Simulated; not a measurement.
# Rb: single points about a listed cell

Aim: see how energy, forces, stress and gap of Rb answer to further strains and shifts, swapped elements, distortions that keep the symmetry, other functionals. Nothing is relaxed unless a step says so.

Method: DFT PBEsol, scalar-relativistic, plane waves, PAW.

**1. The starting structure**

The structure is hexagonal, space group P6_3/mmc (No. 194). Conventional cell: a = 5.088 Å, b = 5.088 Å, c = 8.442 Å, α = 90.00°, β = 90.00°, γ = 120.00°.

Coordinates:

```cif
data_structure
_symmetry_space_group_name_H-M 'P6_3/mmc'
_symmetry_Int_Tables_number 194
_cell_length_a 5.0882
_cell_length_b 5.0882
_cell_length_c 8.4421
_cell_angle_alpha 90.000
_cell_angle_beta 90.000
_cell_angle_gamma 120.000
_cell_volume 189.28
loop_
_atom_site_label
_atom_site_type_symbol
_atom_site_symmetry_multiplicity
_atom_site_Wyckoff_symbol
_atom_site_fract_x
_atom_site_fract_y
_atom_site_fract_z
_atom_site_occupancy
Rb1 Rb 2 c 0.33333 0.66667 0.25000 1
```

The structure comes from the Materials Project (structure only).

**2. Another functional, on a distorted cell: r2SCAN**

Against the listed cell: strain xx, yy, zz, yz, xz, xy = +1.0, +1.0, +1.0, +0.0, +0.0, +0.0 %.

input.yaml

```yaml
crystal:
  lattice:
    - [5.1410734465, 0.0, 0.0]
    - [-2.5705367232, 4.4523002073, 0.0]
    - [0.0, 0.0, 8.5297709624]
  atoms:
    - { symbol: Rb, position: [0.33333333, 0.66666667, 0.25] }
    - { symbol: Rb, position: [0.66666667, 0.33333333, 0.75] }
basis:
  ecutwfc: 500
kpoints:
  mp_grid: { grid: [9, 9, 6] }
hamiltonian:
  xc: r2scan
scf:
  occupations: { method: gaussian, width: 0.1 }
output:
  forces: true
  stress: true
  eigenvalues: true
```

Started as:

```
> dft run input.yaml --threads 1 --pin off --max-ram 1331MiB --backend cpu --events-out ev --progress --plain --runs-dir out
```

Output, shortened:

```text
Warning: RAYON_NUM_THREADS=1 ignored (pool sized by the plan → 1); use --threads N
[...]
Pseudopotentials: kind: paw
Pseudopotential: Rb, paw, valence charge 9, recommended cutoff 500 eV (meta_gga), Rb.paw
Functional definition: r2SCAN
[...]
Crystal: 2 atoms, lattice volume = 195.243 Å³
Basis set: ecut = 500 eV, 4975 PW (Γ), exchange–correlation on 160×160×256 points (64 copies of the dense FFT grid, shifted against one another)
Bands: 13, of which v1, the nominal top of the filled ones, is band 9 counted from 1 (8 counted from 0)
Symmetry: 24 space group operations
Space group: P63/mmc (ITA 194), of the structure as read, at distance tolerance 5.8e-5 Å
k-points: 48 of 486
[...]
SCF iter   1: F=—  HF=-6555.983799 eV  |F-HF|=—  |Δ(HF+E_count)|=         —  Δρ=2.22e-3  dr2=4.58e-3  dr2_τ=1.08e-3  ethr=1.77e-3  ⟨swp⟩=7.6  Hψ=4212  notcnv=0
[...]
SCF iter   8: F=-6555.995117 eV  HF=-6555.995117 eV  |F-HF|=1.60e-8  |Δ(HF+E_count)|=   3.69e-8  Δρ=1.78e-6  dr2=2.41e-8  dr2_τ=5.39e-11  ethr=5.56e-10  ⟨swp⟩=6.9  Hψ=3443  notcnv=0
[...]
SCF converged after 8 iterations
Free energy (F): -6555.995117 eV
[...]
E sigma→0 (E₀):  -6555.990108 eV
Entropy (-TS):   -0.010017 eV (-5.009 meV/atom)
Fermi energy:    1.731956 eV
[...]
--- Forces (eV/Å), atoms counted from 1 ---
  atom   1  Rb    -0.00000000    -0.00000000     0.00000000
  atom   2  Rb     0.00000000     0.00000000    -0.00000000
[...]
--- Stress (GPa, compression-positive) ---
       -0.063791      -0.000000       0.000000
        0.000000      -0.063791       0.000000
        0.000000       0.000000      -0.050592
  P = ⅓ Tr σ = -0.0594 GPa (-0.594 kbar)
--- Band table (eV; the first three rows and the last of 48) ---
  k-point 0: bands = ["-28.4287", "-28.4260", "-11.9824", "-11.9190", "-11.9190", "-11.9095", "-11.9095", "-11.9089", "-0.2947", "1.9370", "2.2027", "5.5279", "5.5420"]
[...]
```

Wall time 28 s (1 thread of an x86-64 CPU, shared host); peak memory 0.89 GiB.

**3. A change within a subgroup**

Against the listed cell: strain xx, yy, zz, yz, xz, xy = +1.2, +1.7, +2.9, -0.6, -1.0, -0.4 %; atoms moved by 0.10 Å root mean square, at most 0.10 Å.

input.yaml

```yaml
crystal:
  lattice:
    - [5.1485531107, -0.0223372286, -0.0504750132]
    - [-2.5936211628, 4.4922874396, -1.18329e-05]
    - [-0.0837452152, -0.0483729922, 8.690170064]
  atoms:
    - { symbol: Rb, position: [0.3177588391, 0.6588794245, 0.2586155016] }
    - { symbol: Rb, position: [0.6822411609, 0.3411205755, 0.7413844984] }
basis:
  ecutwfc: 420
kpoints:
  mp_grid: { grid: [8, 8, 4] }
hamiltonian:
  xc: pbesol
scf:
  occupations: { method: gaussian, width: 0.1 }
output:
  forces: true
  stress: true
  eigenvalues: true
  populations: true
```

Started as:

```
> dft run input.yaml --threads 1 --pin off --max-ram 1331MiB --backend cpu --events-out ev --progress --plain --runs-dir out
```

Output, shortened:

```text
Warning: the atoms were moved onto the symmetric positions of the space group found under crystal.symmetry.tolerance 1.0e-5 (fractional; no operation is sought that the atoms, as they stand in a round, miss by more than twice it, and no atom is moved by as much as it), and the run uses [...]
Warning: RAYON_NUM_THREADS=1 ignored (pool sized by the plan → 1); use --threads N
[...]
[... 1 set-up line as earlier in the session ...]
Pseudopotential: Rb, paw, valence charge 9, recommended cutoff 420 eV (normal), Rb.paw
Functional definition: PBEsol
[...]
Crystal: 2 atoms, lattice volume = 200.464 Å³
Basis set: ecut = 420 eV, 3923 PW (Γ), exchange–correlation on 72×72×120 points (8 copies of the dense FFT grid, shifted against one another)
Bands: 13, of which v1, the nominal top of the filled ones, is band 9 counted from 1 (8 counted from 0)
Symmetry: 4 space group operations
Space group: C2/m (ITA 12), of the structure as read, at distance tolerance 5.9e-5 Å
k-points: 78 of 256
[...]
SCF iter   1: F=—  HF=-6433.955309 eV  |F-HF|=—  |Δ(HF+E_count)|=         —  Δρ=6.57e-4  dr2=9.61e-4  ethr=1.77e-3  ⟨swp⟩=7.4  Hψ=6748  notcnv=0
[...]
SCF iter   6: F=-6433.955944 eV  HF=-6433.955944 eV  |F-HF|=6.13e-9  |Δ(HF+E_count)|=   1.53e-7  Δρ=1.99e-6  dr2=1.64e-8  ethr=5.56e-10  ⟨swp⟩=6.7  Hψ=5577  notcnv=0
[...]
SCF converged after 6 iterations
Free energy (F): -6433.955944 eV
[...]
E sigma→0 (E₀):  -6433.950308 eV
Entropy (-TS):   -0.011274 eV (-5.637 meV/atom)
Fermi energy:    1.457216 eV
[...]
--- Forces (eV/Å), atoms counted from 1 ---
  atom   1  Rb     0.00577893     0.00333647    -0.03165907
  atom   2  Rb    -0.00577893    -0.00333647     0.03165907
[...]
--- Stress (GPa, compression-positive) ---
       -0.270571       0.016186       0.009675
        0.016186      -0.289261       0.005586
        0.009675       0.005586      -0.382239
  P = ⅓ Tr σ = -0.3140 GPa (-3.140 kbar)
--- Band table (eV; the first three rows and the last of 78) ---
  k-point 0: bands = ["-27.4122", "-27.4100", "-11.5287", "-11.4728", "-11.4716", "-11.4652", "-11.4646", "-11.4634", "-0.3496", "1.5611", "2.0323", "4.8444", "4.9287"]
[...]
--- Löwdin populations: 2 sites ---
  site symbol       q [e]
     0     Rb      8.9694
     1     Rb      8.9694
  spilling = 0.003395 (of n_electrons = 18.000000)
```

Run time: 20 s. Hardware: 1 thread, shared host; peak memory 0.5 GiB.

Site by site:

| atom | Löwdin electrons |
| --- | --- |
| Rb1 | 8.97 |
| Rb2 | 8.97 |

**4. One element swapped, cell strained: Rb → Li, first probe**

What differs from the listed cell: Li takes all sites of Rb, and lengths are scaled by 0.749 as a first guess of the size; strain xx, yy, zz, yz, xz, xy = -1.2, -1.2, -1.2, +0.0, +0.0, +0.0 %.

input.yaml

```yaml
crystal:
  lattice:
    - [3.7670109237, 0.0, 0.0]
    - [-1.8835054618, 3.2623271562, 0.0]
    - [0.0, 0.0, 6.2500060982]
  atoms:
    - { symbol: Li, position: [0.33333333, 0.66666667, 0.25] }
    - { symbol: Li, position: [0.66666667, 0.33333333, 0.75] }
basis:
  ecutwfc: 420
kpoints:
  mp_grid: { grid: [6, 6, 4] }
hamiltonian:
  xc: pbesol
scf:
  occupations: { method: gaussian, width: 0.1 }
output:
  forces: true
  stress: true
  eigenvalues: true
```

Started as:

```
> dft run input.yaml --threads 1 --pin off --max-ram 1331MiB --backend cpu --events-out ev --progress --plain --runs-dir out
```

Output, shortened:

```text
Warning: RAYON_NUM_THREADS=1 ignored (pool sized by the plan → 1); use --threads N
[...]
[... 1 set-up line as earlier in the session ...]
Pseudopotential: Li, paw, valence charge 3, recommended cutoff 420 eV (normal), Li.paw
[... 1 set-up line as earlier in the session ...]
[...]
Crystal: 2 atoms, lattice volume = 76.808 Å³
Basis set: ecut = 420 eV, 1521 PW (Γ), exchange–correlation on 54×54×90 points (8 copies of the dense FFT grid, shifted against one another)
Bands: 7, of which v1, the nominal top of the filled ones, is band 3 counted from 1 (2 counted from 0)
[... 1 set-up line as earlier in the session ...]
Space group: P63/mmc (ITA 194), of the structure as read, at distance tolerance 4.3e-5 Å
k-points: 21 of 144
[...]
SCF iter   1: F=—  HF=-405.462565 eV  |F-HF|=—  |Δ(HF+E_count)|=         —  Δρ=1.64e-3  dr2=1.65e-3  ethr=1.77e-3  ⟨swp⟩=4.1  Hψ=1004  notcnv=0
[...]
SCF iter   6: F=-405.460646 eV  HF=-405.460646 eV  |F-HF|=1.14e-13  |Δ(HF+E_count)|=  2.96e-12  Δρ=4.85e-9  dr2=2.98e-14  ethr=1.00e-12  ⟨swp⟩=1.5  Hψ=418  notcnv=0
[...]
SCF converged after 6 iterations
Free energy (F): -405.460646 eV
[...]
E sigma→0 (E₀):  -405.459345 eV
Entropy (-TS):   -0.002602 eV (-1.301 meV/atom)
Fermi energy:    -0.569176 eV
[...]
--- Forces (eV/Å), atoms counted from 1 ---
  atom   1  Li    -0.00000000     0.00000000    -0.00000000
  atom   2  Li     0.00000000    -0.00000000     0.00000000
[...]
--- Stress (GPa, compression-positive) ---
       -2.737826      -0.000000      -0.000000
       -0.000000      -2.737826       0.000000
       -0.000000       0.000000      -3.568306
  P = ⅓ Tr σ = -3.0147 GPa (-30.147 kbar)
--- Band table (eV; the first three rows and the last of 21) ---
  k-point 0: bands = ["-47.6449", "-47.6438", "-3.2088", "-0.3778", "0.7493", "7.5712", "7.5712"]
[...]
```

Wall time 1.7 s (1 thread of an x86-64 CPU, shared host); peak memory 0.29 GiB.

**5. One element swapped, cell strained: Rb → Li**

input.yaml: that of step 4 with these lines changed.

```diff
@@ -11,3 +11,3 @@
 kpoints:
-  mp_grid: { grid: [6, 6, 4] }
+  mp_grid: { grid: [15, 15, 8] }
 hamiltonian:
@@ -20 +20,2 @@
   eigenvalues: true
+  populations: true
```

Started as:

```
> dft run input.yaml --threads 1 --pin off --max-ram 1331MiB --backend cpu --events-out ev --progress --plain --runs-dir out
```

Output, shortened:

```text
Warning: RAYON_NUM_THREADS=1 ignored (pool sized by the plan → 1); use --threads N
[...]
[... 3 set-up lines as earlier in the session ...]
[...]
Crystal: 2 atoms, lattice volume = 76.808 Å³
Basis set: ecut = 420 eV, 1521 PW (Γ), exchange–correlation on 54×54×90 points (8 copies of the dense FFT grid, shifted against one another)
Bands: 7, of which v1, the nominal top of the filled ones, is band 3 counted from 1 (2 counted from 0)
[... 2 set-up lines as earlier in the session ...]
k-points: 135 of 1800
[...]
SCF iter   1: F=—  HF=-405.463151 eV  |F-HF|=—  |Δ(HF+E_count)|=         —  Δρ=1.63e-3  dr2=1.56e-3  ethr=1.77e-3  ⟨swp⟩=4.0  Hψ=6396  notcnv=0
[...]
SCF iter   6: F=-405.461211 eV  HF=-405.461211 eV  |F-HF|=1.14e-13  |Δ(HF+E_count)|=  6.65e-12  Δρ=2.26e-8  dr2=7.10e-13  ethr=1.00e-12  ⟨swp⟩=1.4  Hψ=2559  notcnv=0
[...]
SCF converged after 6 iterations
Free energy (F): -405.461211 eV
[...]
E sigma→0 (E₀):  -405.457858 eV
Entropy (-TS):   -0.006706 eV (-3.353 meV/atom)
Fermi energy:    -0.512498 eV
[...]
--- Forces (eV/Å), atoms counted from 1 ---
  atom   1  Li    -0.00000000     0.00000000    -0.00000000
  atom   2  Li     0.00000000    -0.00000000     0.00000000
[...]
--- Stress (GPa, compression-positive) ---
       -2.977970      -0.000000      -0.000000
       -0.000000      -2.977970       0.000000
       -0.000000       0.000000      -3.107977
  P = ⅓ Tr σ = -3.0213 GPa (-30.213 kbar)
--- Band table (eV; the first three rows and the last of 135) ---
  k-point 0: bands = ["-47.6460", "-47.6450", "-3.2087", "-0.3790", "0.7504", "7.5720", "7.5720"]
[...]
--- Löwdin populations: 2 sites ---
  site symbol       q [e]
     0     Li      2.9168
     1     Li      2.9168
  spilling = 0.027743 (of n_electrons = 6.000000)
```

Wall time 8.4 s (1 thread of an x86-64 CPU, shared host); peak memory 0.36 GiB.

Per atom:

| atom | Löwdin electrons |
| --- | --- |
| Li1 | 2.92 |
| Li2 | 2.92 |

The Löwdin counts miss 0.17 of the 6 electrons, which the atomic orbitals do not span, so they are no charges.

(Continued in part 2 of 2.)
